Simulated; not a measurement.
**HfI3: a trial structure relaxed**

Where does this trial cell of HfI3 go when cell and atoms are let free?

Computed with an electronic-structure code (DFT PBE, scalar-relativistic, plane waves, PAW, unless a step's input says otherwise).

## 1. The structure to begin with

The structure is tetragonal, space group I4/mmm (No. 139). The conventional cell has a = 5.721 Å, b = 5.721 Å, c = 11.543 Å, α = 90.00°, β = 90.00°, γ = 90.00°. Around Hf (site symmetry 4/mmm) lie 12 I at 4.05 to 4.06 Å. I (site symmetry -4m2) has 8 I at 4.05 to 4.06 Å and 4 Hf at 4.06 Å as nearest neighbours. I (site symmetry 4/mmm) is surrounded by 4 Hf at 4.05 Å and 8 I at 4.06 Å.

Structure file:

```cif
data_structure
_symmetry_space_group_name_H-M 'P 1'
_symmetry_Int_Tables_number 1
_cell_length_a 7.0478
_cell_length_b 7.0478
_cell_length_c 7.0478
_cell_angle_alpha 132.112
_cell_angle_beta 132.112
_cell_angle_gamma 70.053
_cell_volume 188.87
loop_
_atom_site_label
_atom_site_type_symbol
_atom_site_fract_x
_atom_site_fract_y
_atom_site_fract_z
_atom_site_occupancy
Hf1 Hf 0.00000 0.00000 0.00000 1
I1 I 0.75000 0.25000 0.50000 1
I2 I 0.25000 0.75000 0.50000 1
I3 I 0.50000 0.50000 0.00000 1
```

Recipe of the guess: species swapped into a database cell of La3Tm (I4/mmm, No. 139), with I on the La sites and Hf on the Tm sites. The dimensions are guesses.

## 2. A first look at the guess

Input file input.yaml:

```yaml
crystal:
  lattice:
    - [-2.860306, 2.860306, 5.77131657]
    - [2.860306, -2.860306, 5.77131657]
    - [2.860306, 2.860306, -5.77131657]
  atoms:
    - { symbol: Hf, position: [0.0, 0.0, 0.0] }
    - { symbol: I, position: [0.75, 0.25, 0.5] }
    - { symbol: I, position: [0.25, 0.75, 0.5] }
    - { symbol: I, position: [0.5, 0.5, 0.0] }
basis:
  ecutwfc: 420
kpoints:
  mp_grid: { grid: [4, 4, 4] }
hamiltonian:
  xc: pbe
scf:
  occupations: { method: gaussian, width: 0.1 }
  lower_state_search: "off"
output:
  forces: true
  stress: true
  eigenvalues: true
```

Command:

```console
> dft run input.yaml --threads 1 --pin off --max-ram 2048MiB --backend cpu --events-out ev --progress --plain --runs-dir out
```

The log of the run (excerpt; [...] marks lines left out):

```text
Warning: RAYON_NUM_THREADS=1 ignored (pool sized by the plan → 1); use --threads N
[...]
Pseudopotentials: kind: paw
Pseudopotential: Hf, paw, valence charge 26, recommended cutoff 420 eV (normal), Hf.paw
Pseudopotential: I, paw, valence charge 17, recommended cutoff 420 eV (normal), I.paw
Functional definition: PBE
[...]
Crystal: 4 atoms, lattice volume = 188.869 Å³
Basis set: ecut = 420 eV, 3739 PW (Γ), exchange–correlation on 96×96×96 points (8 copies of the dense FFT grid, shifted against one another)
Bands: 47, of which v1, the nominal top of the filled ones, is band 39 counted from 1 (38 counted from 0)
Symmetry: 16 space group operations
Space group: I4/mmm (ITA 139), of the structure as read, at distance tolerance 5.7e-5 Å
[...]
SCF converged after 8 iterations
Free energy (F): -38256.516997 eV
[...]
E sigma→0 (E₀):  -38256.501401 eV
Entropy (-TS):   -0.031192 eV (-7.798 meV/atom)
Fermi energy:    5.261906 eV
[...]
--- Forces (eV/Å), atoms counted from 1 ---
  atom   1  Hf     0.00000000     0.00000000     0.00000000
  atom   2  I      0.00000000     0.00000000     0.00000000
  atom   3  I     -0.00000000     0.00000000     0.00000000
  atom   4  I      0.00000000     0.00000000     0.00000000
[...]
--- Stress (GPa, compression-positive) ---
       -5.881000       0.000000       0.000000
        0.000000      -5.881000       0.000000
        0.000000       0.000000      -7.472987
  P = ⅓ Tr σ = -6.4117 GPa (-64.117 kbar)
--- Band table (eV; the first three rows and the last of 13) ---
[...]
```

Wall time 2.4 s (1 thread of AMD EPYC 9R45 (Zen 5), shared host); peak memory 0.52 GiB.

From the probe: pressure -6.4 GPa, largest force 0.00 eV/Å, gap on this mesh none (metal). A cheap, loose relaxation comes first.

## 3. Rough relaxation on the coarse mesh

input.yaml, as its differences from that of step 2:

```diff
@@ -23 +23,6 @@
   eigenvalues: true
+relax:
+  adjacent_minimum: "off"
+  f_tol: 0.04
+  max_steps: 70
+  cell: { stress_tol: 0.4 }
```

Command:

```console
> dft run input.yaml --threads 1 --pin off --max-ram 2048MiB --backend cpu --events-out ev --progress --plain --runs-dir out
```

The log of the run:

```text
Warning: RAYON_NUM_THREADS=1 ignored (pool sized by the plan → 1); use --threads N
Engine: dft, x86_64-unknown-linux-gnu
Pseudopotentials: kind: paw
Pseudopotential: Hf, paw, valence charge 26, recommended cutoff 420 eV (normal), Hf.paw
Pseudopotential: I, paw, valence charge 17, recommended cutoff 420 eV (normal), I.paw
Functional definition: PBE
  parameter kappa = 0.804
  parameter beta = 0.06672455060314922
  exchange = pbe_x(kappa = kappa, mu = beta*pi^2/3)
  correlation = pbe_c(beta = beta)
Crystal: 4 atoms, lattice volume = 188.869 Å³
Basis set: ecut = 420 eV, 3739 PW (Γ), exchange–correlation on 96×96×96 points (8 copies of the dense FFT grid, shifted against one another)
Bands: 47, of which v1, the nominal top of the filled ones, is band 39 counted from 1 (38 counted from 0)
Symmetry: 16 space group operations
Space group: I4/mmm (ITA 139), of the structure as read, at distance tolerance 5.7e-5 Å
k-points: 13 of 64
Non-local potential: Hf, projectors of the file, l = 0: 3, l = 1: 2, l = 2: 2, l = 3: 3
Non-local potential: I, projectors of the file, l = 0: 2, l = 1: 2, l = 2: 2, l = 3: 2
PAW form: soft (Blöchl's): semilocal exchange-correlation on the pseudo side does not see the compensation charge
PAW one-centre angular grid: Hf, 590 points (default); XC on 64 Gauss nodes
PAW one-centre angular grid: I, 590 points (default); XC on 64 Gauss nodes
Initial density: superposition of atomic densities (neutral atoms: chi_scale 0, normalization atom), corrected by the library's trained network
Initial wavefunctions: pseudopotential atomic-orbital guess
Functional: x = pbe(κ = 0.804, μ = 0.2195149727645171), c = pbe(β = 0.06672455060314922)
SCF iter   1: F=—  HF=-38256.526664 eV  |F-HF|=—  |Δ(HF+E_count)|=         —  Δρ=4.94e-3  dr2=1.07e-1  ethr=1.77e-3  ⟨swp⟩=8.3  Hψ=2292  notcnv=0
preconditioner: auto → LDOS  [metal: Δε(μ)=0.058 eV  Ē_g=9.870 eV  σ=0.100 eV  W_gap=0.31  n_scr=36 (ndim 8)  ℏωp=16.9 eV  f_vac=0.039  D(μ)=6.02/eV (n_scr^D=36)  β→1.0]
SCF iter   2: F=—  HF=-38256.543689 eV  |F-HF|=—  |Δ(HF+E_count)|=   1.70e-2  Δρ=7.95e-3  dr2=4.06e-1  ethr=1.39e-4  ⟨swp⟩=2.2  Hψ=1107  notcnv=0  defer=13
SCF iter   3: F=—  HF=-38256.517352 eV  |F-HF|=—  |Δ(HF+E_count)|=   2.63e-2  Δρ=1.14e-3  dr2=8.04e-3  ethr=1.39e-4  ⟨swp⟩=2.1  Hψ=890  notcnv=0  defer=13
SCF iter   4: F=—  HF=-38256.517026 eV  |F-HF|=—  |Δ(HF+E_count)|=   3.26e-4  Δρ=2.43e-4  dr2=1.57e-4  ethr=1.04e-5  ⟨swp⟩=2.0  Hψ=733  notcnv=0  defer=11
SCF iter   5: F=—  HF=-38256.517010 eV  |F-HF|=—  |Δ(HF+E_count)|=   1.60e-5  Δρ=1.44e-4  dr2=3.72e-5  ethr=2.04e-7  ⟨swp⟩=2.3  Hψ=1111  notcnv=0  defer=11
SCF iter   6: F=—  HF=-38256.516996 eV  |F-HF|=—  |Δ(HF+E_count)|=   1.36e-5  Δρ=4.54e-5  dr2=5.17e-6  ethr=4.83e-8  ⟨swp⟩=2.6  Hψ=1131  notcnv=0  defer=10
SCF iter   7: F=—  HF=-38256.516997 eV  |F-HF|=—  |Δ(HF+E_count)|=   6.07e-7  Δρ=1.50e-5  dr2=5.35e-7  ethr=6.72e-9  ⟨swp⟩=2.0  Hψ=901  notcnv=0  defer=10
SCF iter   8: F=-38256.516997 eV  HF=-38256.516997 eV  |F-HF|=5.73e-9  |Δ(HF+E_count)|=   2.17e-7  Δρ=5.40e-6  dr2=4.98e-8  ethr=1.30e-10  ⟨swp⟩=9.8  Hψ=2615  notcnv=0
SCF 1 converged in 8 iterations: F = -38256.516997 eV  dr2 = 4.98e-8
relax step   1: F+E_penalty+E_count = -38256.51699691 eV  Δ(F+E_penalty+E_count) = +0.000e0 eV  max|allowed force component| = 1.952e-18 eV/Å  Δτ_max = 0.0000 Å  P = -6.412 GPa  Ω = 188.869 Å³  (8 SCF iters, dr2 threshold 1.00e-7 eV, accepted)
Crystal: 4 atoms, lattice volume = 167.049 Å³
Basis set: ecut = 420 eV, 3243 PW (Γ), exchange–correlation on 96×96×96 points (8 copies of the dense FFT grid, shifted against one another)
Initial density: handed on by an earlier stage of this run
Initial wavefunctions: those handed on with the density
SCF iter   1: F=—  HF=-38257.873504 eV  |F-HF|=—  |Δ(HF+E_count)|=         —  Δρ=3.15e-2  dr2=6.81e0  ethr=3.10e-3  ⟨swp⟩=8.1  Hψ=2511  notcnv=0
preconditioner: auto → LDOS  [metal: Δε(μ)=0.017 eV  Ē_g=10.207 eV  σ=0.100 eV  W_gap=0.10  n_scr=36 (ndim 8)  ℏωp=17.9 eV  f_vac=0.017  D(μ)=4.59/eV (n_scr^D=30)  β→1.0]
SCF iter   2: F=—  HF=-38257.606971 eV  |F-HF|=—  |Δ(HF+E_count)|=   2.67e-1  Δρ=1.49e-2  dr2=1.36e0  ethr=3.10e-3  ⟨swp⟩=3.0  Hψ=863  notcnv=0  defer=21
SCF iter   3: F=—  HF=-38257.435062 eV  |F-HF|=—  |Δ(HF+E_count)|=   1.72e-1  Δρ=3.86e-3  dr2=7.26e-2  ethr=1.76e-3  ⟨swp⟩=2.5  Hψ=742  notcnv=0  defer=21
SCF iter   4: F=—  HF=-38257.433165 eV  |F-HF|=—  |Δ(HF+E_count)|=   1.90e-3  Δρ=1.09e-3  dr2=1.90e-3  ethr=9.43e-5  ⟨swp⟩=2.0  Hψ=834  notcnv=0  defer=21
SCF iter   5: F=—  HF=-38257.432018 eV  |F-HF|=—  |Δ(HF+E_count)|=   1.15e-3  Δρ=8.69e-4  dr2=3.35e-3  ethr=2.47e-6  ⟨swp⟩=2.2  Hψ=1111  notcnv=0  defer=21
SCF iter   6: F=—  HF=-38257.431762 eV  |F-HF|=—  |Δ(HF+E_count)|=   2.56e-4  Δρ=4.16e-4  dr2=1.04e-3  ethr=2.47e-6  ⟨swp⟩=2.0  Hψ=807  notcnv=0  defer=21
SCF iter   7: F=—  HF=-38257.431703 eV  |F-HF|=—  |Δ(HF+E_count)|=   5.91e-5  Δρ=1.23e-4  dr2=9.94e-5  ethr=1.35e-6  ⟨swp⟩=1.2  Hψ=593  notcnv=0  defer=21
SCF iter   8: F=—  HF=-38257.431681 eV  |F-HF|=—  |Δ(HF+E_count)|=   2.20e-5  Δρ=5.33e-5  dr2=2.00e-5  ethr=1.29e-7  ⟨swp⟩=1.2  Hψ=604  notcnv=0  defer=21
SCF iter   9: F=-38257.431680 eV  HF=-38257.431680 eV  |F-HF|=5.57e-8  |Δ(HF+E_count)|=   1.17e-6  Δρ=5.42e-6  dr2=8.02e-8  ethr=5.19e-10  ⟨swp⟩=11.2  Hψ=3124  notcnv=0
SCF 2 converged in 9 iterations: F = -38257.431680 eV  dr2 = 8.02e-8
relax step   2: F+E_penalty+E_count = -38257.43168001 eV  Δ(F+E_penalty+E_count) = -9.147e-1 eV  max|allowed force component| = 3.903e-18 eV/Å  Δτ_max = 0.0000 Å  P = -6.591 GPa  Ω = 167.049 Å³  energy of the carried Pulay correction = +2.179e-3 eV  (9 SCF iters, dr2 threshold 4.00e-7 eV, accepted)
Crystal: 4 atoms, lattice volume = 147.914 Å³
Basis set: ecut = 420 eV, 2897 PW (Γ), exchange–correlation on 96×96×96 points (8 copies of the dense FFT grid, shifted against one another)
SCF iter   1: F=—  HF=-38258.605615 eV  |F-HF|=—  |Δ(HF+E_count)|=         —  Δρ=2.61e-2  dr2=4.00e0  ethr=3.10e-3  ⟨swp⟩=8.5  Hψ=2501  notcnv=0
preconditioner: auto → Kerker (q_TF=auto, 2.447 Å⁻¹)  [metal: Δε(μ)=0.041 eV  Ē_g=10.562 eV  σ=0.100 eV  W_gap=0.22  n_scr=36 (ndim 8)  ℏωp=19.1 eV  f_vac=0.005  D(μ)=2.84/eV (n_scr^D=14)]
SCF iter   2: F=—  HF=-38258.361613 eV  |F-HF|=—  |Δ(HF+E_count)|=   2.44e-1  Δρ=1.50e-2  dr2=1.31e0  ethr=3.10e-3  ⟨swp⟩=1.1  Hψ=716  notcnv=0  defer=3
SCF iter   3: F=—  HF=-38258.247240 eV  |F-HF|=—  |Δ(HF+E_count)|=   1.14e-1  Δρ=4.32e-3  dr2=9.54e-2  ethr=1.71e-3  ⟨swp⟩=2.0  Hψ=841  notcnv=0  defer=25
SCF iter   4: F=—  HF=-38258.219037 eV  |F-HF|=—  |Δ(HF+E_count)|=   2.82e-2  Δρ=2.53e-3  dr2=2.65e-2  ethr=1.24e-4  ⟨swp⟩=2.1  Hψ=828  notcnv=0  defer=25
SCF iter   5: F=—  HF=-38258.222554 eV  |F-HF|=—  |Δ(HF+E_count)|=   3.52e-3  Δρ=1.40e-3  dr2=1.11e-2  ethr=3.44e-5  ⟨swp⟩=2.0  Hψ=920  notcnv=0  defer=25
SCF iter   6: F=—  HF=-38258.221504 eV  |F-HF|=—  |Δ(HF+E_count)|=   1.05e-3  Δρ=5.90e-4  dr2=1.99e-3  ethr=1.44e-5  ⟨swp⟩=1.3  Hψ=593  notcnv=0  defer=25
SCF iter   7: F=—  HF=-38258.221280 eV  |F-HF|=—  |Δ(HF+E_count)|=   2.24e-4  Δρ=1.47e-4  dr2=1.16e-4  ethr=2.58e-6  ⟨swp⟩=1.7  Hψ=676  notcnv=0  defer=25
SCF iter   8: F=—  HF=-38258.221257 eV  |F-HF|=—  |Δ(HF+E_count)|=   2.30e-5  Δρ=3.31e-5  dr2=2.81e-6  ethr=1.50e-7  ⟨swp⟩=2.0  Hψ=922  notcnv=0  defer=25
SCF iter   9: F=-38258.221258 eV  HF=-38258.221258 eV  |F-HF|=1.00e-7  |Δ(HF+E_count)|=   8.57e-7  Δρ=9.40e-6  dr2=3.63e-7  ethr=5.19e-10  ⟨swp⟩=12.8  Hψ=3248  notcnv=0
SCF 3 converged in 9 iterations: F = -38258.221258 eV  dr2 = 3.63e-7
relax step   3: F+E_penalty+E_count = -38258.22125774 eV  Δ(F+E_penalty+E_count) = -7.896e-1 eV  max|allowed force component| = 3.036e-18 eV/Å  Δτ_max = 0.0000 Å  P = -5.908 GPa  Ω = 147.914 Å³  energy of the carried Pulay correction = +4.323e-3 eV  (9 SCF iters, dr2 threshold 4.00e-7 eV, accepted)
[... 14 lines left out ...]
relax step   4: F+E_penalty+E_count = -38258.77603226 eV  Δ(F+E_penalty+E_count) = -5.548e-1 eV  max|allowed force component| = 6.939e-18 eV/Å  Δτ_max = 0.0000 Å  P = -4.072 GPa  Ω = 132.154 Å³  energy of the carried Pulay correction = +6.280e-3 eV  (10 SCF iters, dr2 threshold 4.00e-7 eV, accepted)
[... 14 lines left out ...]
relax step   5: F+E_penalty+E_count = -38259.05969472 eV  Δ(F+E_penalty+E_count) = -2.837e-1 eV  max|allowed force component| = 9.541e-18 eV/Å  Δτ_max = 0.0000 Å  P = -1.456 GPa  Ω = 120.608 Å³  energy of the carried Pulay correction = +7.838e-3 eV  (9 SCF iters, dr2 threshold 4.00e-7 eV, accepted)
[... 13 lines left out ...]
relax step   6: F+E_penalty+E_count = -38259.15821108 eV  Δ(F+E_penalty+E_count) = -9.852e-2 eV  max|allowed force component| = 3.903e-18 eV/Å  Δτ_max = 0.0000 Å  P = +0.429 GPa  Ω = 114.534 Å³  energy of the carried Pulay correction = +8.699e-3 eV  (8 SCF iters, dr2 threshold 4.00e-7 eV, accepted)
[... 12 lines left out ...]
relax step   7: F+E_penalty+E_count = -38259.17681638 eV  Δ(F+E_penalty+E_count) = -1.861e-2 eV  max|allowed force component| = 5.204e-18 eV/Å  Δτ_max = 0.0000 Å  P = -0.201 GPa  Ω = 115.650 Å³  energy of the carried Pulay correction = +8.532e-3 eV  (7 SCF iters, dr2 threshold 4.00e-7 eV, accepted)
[... 13 lines left out ...]
relax step   8: F+E_penalty+E_count = -38259.17993910 eV  Δ(F+E_penalty+E_count) = -3.123e-3 eV  max|allowed force component| = 4.337e-18 eV/Å  Δτ_max = 0.0000 Å  P = +0.115 GPa  Ω = 114.728 Å³  energy of the carried Pulay correction = +8.663e-3 eV  (8 SCF iters, dr2 threshold 4.00e-7 eV, accepted)
Basis set: ecut = 420 eV, 2285 PW (Γ), exchange–correlation on 80×80×80 points (8 copies of the dense FFT grid, shifted against one another)
Initial wavefunctions: pseudopotential atomic-orbital guess (no wavefunctions were taken with the density)
iter 1 solved again at ethr=1.22e-7 eV; its pass at ethr=3.10e-3 eV (dr2=9.38e-5 eV) is discarded
SCF iter   1: F=—  HF=-38259.176195 eV  |F-HF|=—  |Δ(HF+E_count)|=         —  Δρ=2.04e-4  dr2=5.77e-6  ethr=1.22e-7  ⟨swp⟩=3.6  Hψ=3975  notcnv=0
preconditioner: auto → Kerker (q_TF=auto, 2.553 Å⁻¹)  [metal: Δε(μ)=0.050 eV  Ē_g=11.377 eV  σ=0.100 eV  W_gap=0.27  n_scr=26 (ndim 8)  ℏωp=21.6 eV  f_vac=0.000  D(μ)=3.44/eV (n_scr^D=22)]
SCF iter   2: F=—  HF=-38259.176187 eV  |F-HF|=—  |Δ(HF+E_count)|=   8.02e-6  Δρ=1.22e-4  dr2=5.50e-6  ethr=7.50e-9  ⟨swp⟩=3.0  Hψ=1166  notcnv=0
SCF iter   3: F=—  HF=-38259.176188 eV  |F-HF|=—  |Δ(HF+E_count)|=   1.77e-6  Δρ=6.36e-5  dr2=9.02e-7  ethr=7.14e-9  ⟨swp⟩=2.0  Hψ=887  notcnv=0
SCF iter   4: F=—  HF=-38259.176189 eV  |F-HF|=—  |Δ(HF+E_count)|=   1.05e-6  Δρ=2.66e-5  dr2=1.64e-7  ethr=1.17e-9  ⟨swp⟩=2.0  Hψ=872  notcnv=0
SCF iter   5: F=—  HF=-38259.176190 eV  |F-HF|=—  |Δ(HF+E_count)|=   1.99e-7  Δρ=6.08e-6  dr2=9.18e-9  ethr=2.14e-10  ⟨swp⟩=2.0  Hψ=1120  notcnv=0
SCF iter   6: F=-38259.176190 eV  HF=-38259.176190 eV  |F-HF|=1.82e-10  |Δ(HF+E_count)|=   1.24e-8  Δρ=1.11e-6  dr2=5.99e-10  ethr=3.32e-12  ⟨swp⟩=7.5  Hψ=2536  notcnv=0
SCF 9 converged in 6 iterations: F = -38259.176190 eV  dr2 = 5.99e-10
relax step   9: F+E_penalty+E_count = -38259.17618969 eV  Δ(F+E_penalty+E_count) = +3.749e-3 eV  max|allowed force component| = 4.337e-18 eV/Å  Δτ_max = 0.0000 Å  P = +0.094 GPa  Ω = 114.728 Å³  stress off target by 1.43e-1 GPa  SCF on the basis re-selected at this cell (its energy is not comparable with the rows above)  (6 SCF iters)
basis re-selected at this cell: Δ(F+E_penalty+E_count) = +3.749e-3 eV, ΔP = -0.020 GPa vs the last step (what re-selecting the basis moved, of the pressure what is left beyond the Pulay correction that the steps carried, after the strain that the cell walked since its last selection, with what the two solves' SCF thresholds leave and, on support functions, any second-order correction that the steps lacked; it is no measure of the basis error at this ecutwfc). The dense FFT grid was sized anew with the basis: this SCF ran on 40×40×40 points, the steps before it on 48×48×48, so part of this shift can come from that change (see relax.cell in the input reference). This SCF's stress stands 1.43e-1 GPa from its target on what of the cell is left free (relax.cell.stress_tol is 4.00e-1 GPa) and its largest allowed force component is 4.34e-18 eV/Å (relax.f_tol is 4.00e-2 eV/Å): within both
SCF converged after 6 iterations
Free energy (F): -38259.176190 eV
Harris-Foulkes:  -38259.176190 eV  (|F-HF|=1.82e-10)
Internal energy: -38259.159012 eV  (E = F + TS)
E sigma→0 (E₀):  -38259.167601 eV
Entropy (-TS):   -0.017177 eV (-4.294 meV/atom)
Fermi energy:    13.134882 eV
--- Per-component energies (eV) ---
  E_band       = -1060.495660
  E_kinetic    = 985.570948
  E_local      = -10725.122349  (includes V_loc(G=0)·N_el)
  E_nonlocal   = -1521.101930
  E_hartree    = 5330.751114
  E_xc         = -682.482413
  E_vxc        = -650.031723  (∫ρ·V_xc dr)
  E_paw        = -21368.796640  (= ΣΔE_a)
  E_vpaw       = 188.685541  (= ΣTr[D̂ρ^β])
  E_aug_tail   = -0.000025  (compensation charges beyond the density's cutoff)
  E_ewald      = -10277.977717
  E_smearing   = -0.017177  (= −TS)
  E_closure    = 0.000000  (closes the sum)
  Σ components = -38259.176190   (vs F -38259.176190, Δ=0.00e0)
--- Forces (eV/Å), atoms counted from 1 ---
  atom   1  Hf     0.00000000     0.00000000    -0.00000000
  atom   2  I     -0.00000000     0.00000000     0.00000000
  atom   3  I      0.00000000     0.00000000     0.00000000
  atom   4  I      0.00000000     0.00000000     0.00000000
  max |Σ_I F_I| component: 6.07e-18 eV/Å
--- Stress (GPa, compression-positive) ---
        0.142732       0.000000       0.000000
        0.000000       0.142732      -0.000000
       -0.000000       0.000000      -0.002573
  P = ⅓ Tr σ = 0.0943 GPa (0.943 kbar)
--- Band table (eV; the first three rows and the last of 13) ---
  k-point 0: bands = ["-51.3231", "-33.3727", "-33.3697", "-33.3653", "-33.3653", "-33.3643", "-33.3643", "-33.3551", "-33.3497", "-33.3486", "-33.3478", "-32.6363", "-32.6310", "-32.5870", "-32.5870", "-32.5656", "-19.8801", "-19.8801", "-19.8285", "-2.4438", "-1.3422", "-1.3322", "-1.3322", "-1.3177", "-1.2890", "-1.2890", "-1.2738", "-0.2644", "0.7944", "7.5107", "7.5107", "7.9300", "7.9361", "8.7021", "8.7021", "10.9008", "10.9782", "10.9782", "12.1263", "12.4679", "12.8774", "14.7333", "14.7333", "15.0938", "17.7091", "18.4135", "18.6258"]
  k-point 1: bands = ["-51.3231", "-33.3721", "-33.3703", "-33.3654", "-33.3649", "-33.3648", "-33.3642", "-33.3534", "-33.3502", "-33.3492", "-33.3482", "-32.6362", "-32.6310", "-32.5871", "-32.5870", "-32.5656", "-19.8810", "-19.8806", "-19.8286", "-1.9887", "-1.3374", "-1.3326", "-1.3321", "-1.3178", "-1.2893", "-1.2890", "-1.2735", "-0.5855", "0.3623", "6.7052", "6.9766", "8.0171", "8.8675", "8.9289", "9.2384", "10.1108", "11.0943", "11.1540", "12.6230", "14.0019", "14.5312", "14.6753", "14.9003", "14.9950", "15.9051", "17.1320", "18.1054"]
  k-point 2: bands = ["-51.3231", "-33.3717", "-33.3710", "-33.3654", "-33.3652", "-33.3644", "-33.3642", "-33.3517", "-33.3517", "-33.3487", "-33.3487", "-32.6362", "-32.6310", "-32.5871", "-32.5870", "-32.5656", "-19.8820", "-19.8811", "-19.8288", "-1.3403", "-1.3322", "-1.3278", "-1.3180", "-1.3011", "-1.2889", "-1.2732", "-1.0937", "-0.8655", "-0.4959", "6.3569", "6.5536", "6.9639", "9.2130", "9.8250", "10.4682", "11.1671", "11.6538", "12.3560", "12.3890", "13.0424", "13.5848", "14.0135", "14.3065", "14.9128", "17.3966", "18.4731", "18.4829"]
  k-point 12: bands = ["-51.3231", "-33.3719", "-33.3704", "-33.3652", "-33.3652", "-33.3644", "-33.3644", "-33.3551", "-33.3497", "-33.3486", "-33.3477", "-32.6363", "-32.6310", "-32.5870", "-32.5870", "-32.5656", "-19.8805", "-19.8805", "-19.8302", "-1.4614", "-1.3321", "-1.3321", "-1.3282", "-1.3179", "-1.2892", "-1.2892", "-1.2590", "-0.5643", "-0.5378", "6.6599", "6.6599", "7.3584", "10.1555", "10.1555", "10.3073", "10.3308", "11.5997", "11.5997", "12.5208", "12.8916", "13.0936", "13.6924", "13.6924", "15.1242", "17.4060", "17.5686", "18.7263"]
--- Relaxed structure (8 steps of the walk, 8 accepted, 1 SCFs on fresh bases) ---
  F+E_penalty+E_count = -38259.17618969 eV   max|allowed force component| = 4.337e-18 eV/Å   (the final SCF, on the basis selected at the relaxed cell)
  cell:  # Å, volume = 114.7279 Å³
    - [-2.6203828518578827, 2.6203828518578827, 4.177144243906686]
    - [2.6203828518578827, -2.6203828518578827, 4.177144243906686]
    - [2.6203828518578827, 2.6203828518578827, -4.177144243906686]
  atoms:
    - { symbol: Hf, position: [-9.509003063651813e-36, 6.134599672492696e-35, 7.334546611140684e-35] }
    - { symbol: I, position: [0.7500000000000001, 0.24999999999999997, 0.5000000000000001] }
    - { symbol: I, position: [0.24999999999999997, 0.7500000000000001, 0.5000000000000001] }
    - { symbol: I, position: [0.5, 0.5, -1.0919625670130929e-35] }
```

It took 25 s on 1 thread of AMD EPYC 9R45 (Zen 5), shared host; peak memory 0.55 GiB.

Step by step:

```
step  energy from step 1 (eV/cell)  largest force component (eV/Å)  pressure (GPa)  volume (Å³)
   1                        0.0000                          0.0000           -6.41       188.87
   2                       -0.9147                          0.0000           -6.59       167.05
   3                       -1.7043                          0.0000           -5.91       147.91
   4                       -2.2590                          0.0000           -4.07       132.15
   5                       -2.5427                          0.0000           -1.46       120.61
   6                       -2.6412                          0.0000            0.43       114.53
   7                       -2.6598                          0.0000           -0.20       115.65
   8                       -2.6629                          0.0000            0.11       114.73
   9                       -2.6592                          0.0000            0.09       114.73
```

Step 1 is the start. Step 9 repeats the geometry before it on a plane-wave basis chosen anew for that cell, so its energy need not be comparable with the rows above.

Lengths and angles in the start's conventional setting:

|  | before | after | change |
| --- | --- | --- | --- |
| a (Å) | 5.721 | 5.241 | -8.4 % |
| b (Å) | 5.721 | 5.241 | -8.4 % |
| c (Å) | 11.543 | 8.354 | -27.6 % |
| volume (Å³/atom) | 47.22 | 28.68 | -39.3 % |
| shortest distance (Å) | 4.045 | 3.351 | -17.2 % |
| space group (0.01 Å) | I4/mmm | I4/mmm | same |

Forces and stress were held to the start's 16 operations: a distortion of lower symmetry was not tested.

(Continued in part 2 of 3.)
